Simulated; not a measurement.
# Na3In (Fm-3m): cell relaxations under several functionals in Python

The task is cell relaxations under several functionals, for Na3In (Fm-3m).

Program: an electronic-structure code, driven from Python. The levels of theory stand in the script. These are calculated values, not measurements.

**1. The structure**

It takes space group Fm-3m (No. 225, cubic). The conventional cell has a = 7.781 Å, b = 7.781 Å, c = 7.781 Å, α = 90.00°, β = 90.00°, γ = 90.00°. Na (site symmetry -43m) has 4 Na at 3.37 Å and 4 In at 3.37 Å in its first shell of neighbours. Around Na (site symmetry m-3m) lie 8 Na at 3.37 Å. In (site symmetry m-3m) has 8 Na at 3.37 Å in its first shell of neighbours.

The script holds or builds the structure itself.

**2. The script**

lattice.py

```python
# -*- coding: utf-8 -*-
"""Relaxed cell of Na3In under several functionals."""

import dft as az
import numpy as np

def edges_and_angles(cell):
    cell = np.asarray(cell)
    a, b, c = np.linalg.norm(cell, axis=1)
    cosines = cell[1] @ cell[2] / (b * c), cell[0] @ cell[2] / (a * c), cell[0] @ cell[1] / (a * b)
    return (a, b, c, *np.degrees(np.arccos(cosines)))


def main():
    lattice = az.Lattice.of(
        [0.0, 3.89046, 3.89046],
        [3.89046, 0.0, 3.89046],
        [3.89046, 3.89046, 0.0],
    )
    sites = [
        ("Na", [0.25, 0.25, 0.25]),
        ("Na", [0.75, 0.75, 0.75]),
        ("Na", [0.5, 0.5, 0.5]),
        ("In", [0.0, 0.0, 0.0]),
    ]
    structure = az.Crystal(lattice=lattice)
    for symbol, position in sites:
        structure = structure.atom(symbol, position)

    setup = (
        structure.calculation()
        .occupations(az.OccupationsMethod.METHFESSEL_PAXTON, width=0.1)  # the run then minimises F = E - TS
        .kpoints(spacing=0.26)
        .relax(cell=True, max_steps=40)
    )

    levels = [("blyp", "d3bj"), ("lda", "none"), ("pbesol", "none")]
    print("level            a       b       c    alpha   beta  gamma  V/atom  steps")
    for name, dispersion in levels:
        seen = []
        run = setup.functional(name, dispersion=dispersion).session().plan()
        res = run.execute(on_event=lambda e: seen.append(e) if e["event"] == "relax_step" else None)
        cell = res.lattice.cell_ang
        label = name if dispersion == "none" else f"{name}+{dispersion}"
        print("{:13s} {:7.4f} {:7.4f} {:7.4f} {:6.2f} {:6.2f} {:6.2f}".format(label, *edges_and_angles(cell)), f"{abs(np.linalg.det(cell)) / len(res.lattice.sites):7.3f} {len(seen):5d}")


if __name__ == "__main__":
    main()
```

**3. The calls as engine input**

The package turns the script's settings into the engine's input (first run):

```yaml
crystal:
  lattice:
    - [0.0, 3.89046, 3.89046]
    - [3.89046, 0.0, 3.89046]
    - [3.89046, 3.89046, 0.0]
  atoms:
    - { symbol: Na, position: [0.25, 0.25, 0.25] }
    - { symbol: Na, position: [0.75, 0.75, 0.75] }
    - { symbol: Na, position: [0.5, 0.5, 0.5] }
    - { symbol: In, position: [0.0, 0.0, 0.0] }
kpoints:
  mp_grid:
    kspacing: 0.26
hamiltonian:
  xc: blyp
  dispersion: d3bj
scf:
  occupations:
    method: methfessel_paxton
    width: 0.1
relax:
  max_steps: 40
  cell: {}
```

**4. Launch**

Command:

```
python lattice.py
```

The log of the run:

```text
level            a       b       c    alpha   beta  gamma  V/atom  steps
DeckWarning: basis.ecutwfc = 420 eV, auto-derived from the records' recommended cutoffs: set by Na (normal level)
blyp+d3bj      5.2451  5.2451  5.2451  60.00  60.00  60.00  25.508     6
lda            5.3383  5.3383  5.3383  60.00  60.00  60.00  26.893     5
pbesol         5.4735  5.4735  5.4735  60.00  60.00  60.00  28.988     4
```

(Warnings from the package without file and line.)

Wall time 27 s (1 thread of Arm Neoverse V2, shared host); peak memory 0.48 GiB.

**5. What changed from run to run**

The engine's inputs for the other runs:

Run 2, against run 1:

```diff
@@ -15,2 +15,2 @@
-  xc: blyp
-  dispersion: d3bj
+  xc: lda
+  dispersion: none
```

Run 3, against run 1:

```diff
@@ -15,2 +15,2 @@
-  xc: blyp
-  dispersion: d3bj
+  xc: pbesol
+  dispersion: none
```

**6. Run by run**

One row for each of the 3 runs:

| run | functional | dispersion | energy (eV/atom) | final volume (Å³/atom) | pressure (GPa) | SCF cycles in all | CPU time (s) |
| --- | --- | --- | --- | --- | --- | --- | --- |
| 1 | blyp | d3bj | -2521.1304 | 25.51 | 0.00 | 33 | 11 |
| 2 | lda | none | -2464.3062 | 26.89 | -0.02 | 28 | 8.5 |
| 3 | pbesol | none | -2488.2908 | 28.99 | 0.00 | 22 | 7 |

Energies are free energies F = E - TS of the smeared occupations. Totals hang on method, basis and potentials, so only like runs compare.

**7. How the relaxation of run 1 went**

The steps of the relaxation:

| step | energy from step 1 (eV/cell) | largest force component (eV/Å) | pressure (GPa) | volume (Å³) |
| --- | --- | --- | --- | --- |
| 1 | 0.0000 | 0.0000 | -1.95 | 117.77 |
| 2 | -0.0621 | 0.0000 | -1.41 | 111.93 |
| 3 | -0.1054 | 0.0000 | 0.56 | 99.17 |
| 4 | -0.1099 | 0.0000 | -0.09 | 102.49 |
| 5 | -0.1101 | 0.0000 | 0.00 | 102.03 |
| 6 | -0.1090 | 0.0000 | 0.00 | 102.03 |

Step 1 is the start. Step 6 repeats the geometry before it on a plane-wave basis chosen anew for that cell, so its energy need not be comparable with the rows above.

Lengths and angles in the start's conventional setting:

|  | before | after | change |
| --- | --- | --- | --- |
| a (Å) | 7.781 | 7.418 | -4.7 % |
| b (Å) | 7.781 | 7.418 | -4.7 % |
| c (Å) | 7.781 | 7.418 | -4.7 % |
| volume (Å³/atom) | 29.44 | 25.51 | -13.4 % |
| shortest distance (Å) | 3.369 | 3.212 | -4.7 % |
| space group (0.01 Å) | Fm-3m | Fm-3m | same |

Forces and stress were held to the start's 48 operations: a distortion of lower symmetry was not tested.

**8. How the relaxation of run 3 went**

Relaxation path:

```csv
step,energy from step 1 (eV/cell),largest force component (eV/Å),pressure (GPa),volume (Å³)
1,0.0000,0.0000,-0.22,117.77
2,-0.0008,0.0000,-0.14,117.12
3,-0.0013,0.0000,0.00,115.95
4,-0.0012,0.0000,0.00,115.95
```

Step 1 is the start. Step 4 repeats the geometry before it on a plane-wave basis chosen anew for that cell, so its energy need not be comparable with the rows above.

Lengths and angles in the start's conventional setting:

|  | before | after | change |
| --- | --- | --- | --- |
| a (Å) | 7.781 | 7.741 | -0.5 % |
| b (Å) | 7.781 | 7.741 | -0.5 % |
| c (Å) | 7.781 | 7.741 | -0.5 % |
| volume (Å³/atom) | 29.44 | 28.99 | -1.5 % |
| shortest distance (Å) | 3.369 | 3.352 | -0.5 % |
| space group (0.01 Å) | Fm-3m | Fm-3m | same |

Forces and stress were held to the start's 48 operations: a distortion of lower symmetry was not tested.

**9. What came out**

| quantity | value |
| --- | --- |
| runs compared | 3 |
| relaxed volume | 25.51 (blyp d3bj) to 28.99 Å³/atom (pbesol) |

**Reading.** From smallest to largest: BLYP+D3BJ (25.51 Å³ an atom, -13.4 % against the start), LDA (26.89 Å³ an atom, -8.7 % against the start) and PBEsol (28.99 Å³ an atom, -1.5 % against the start). The spread is 13.6 % in volume. In run 1, the volume shrank by 13.4 % over 4 moves, and the space group stayed Fm-3m. In run 3, the volume shrank by 1.5 % over 2 moves, and the space group stayed Fm-3m. Forces vanish by symmetry, so the ions can't move, and the end may be a saddle. BLYP and dispersion corrections can be off by several per cent in the lattices of metals, and by several GPa in the pressure at a fixed cell. For a metal this k-point mesh is coarse: on a finer one energies can move by several to tens of meV an atom and pressures by half a GPa or more, differences at one mesh by less. Edges and angles that the script prints are those of the cell as typed, here a primitive one. This cell is a computed structure, which may not be the phase found in nature.
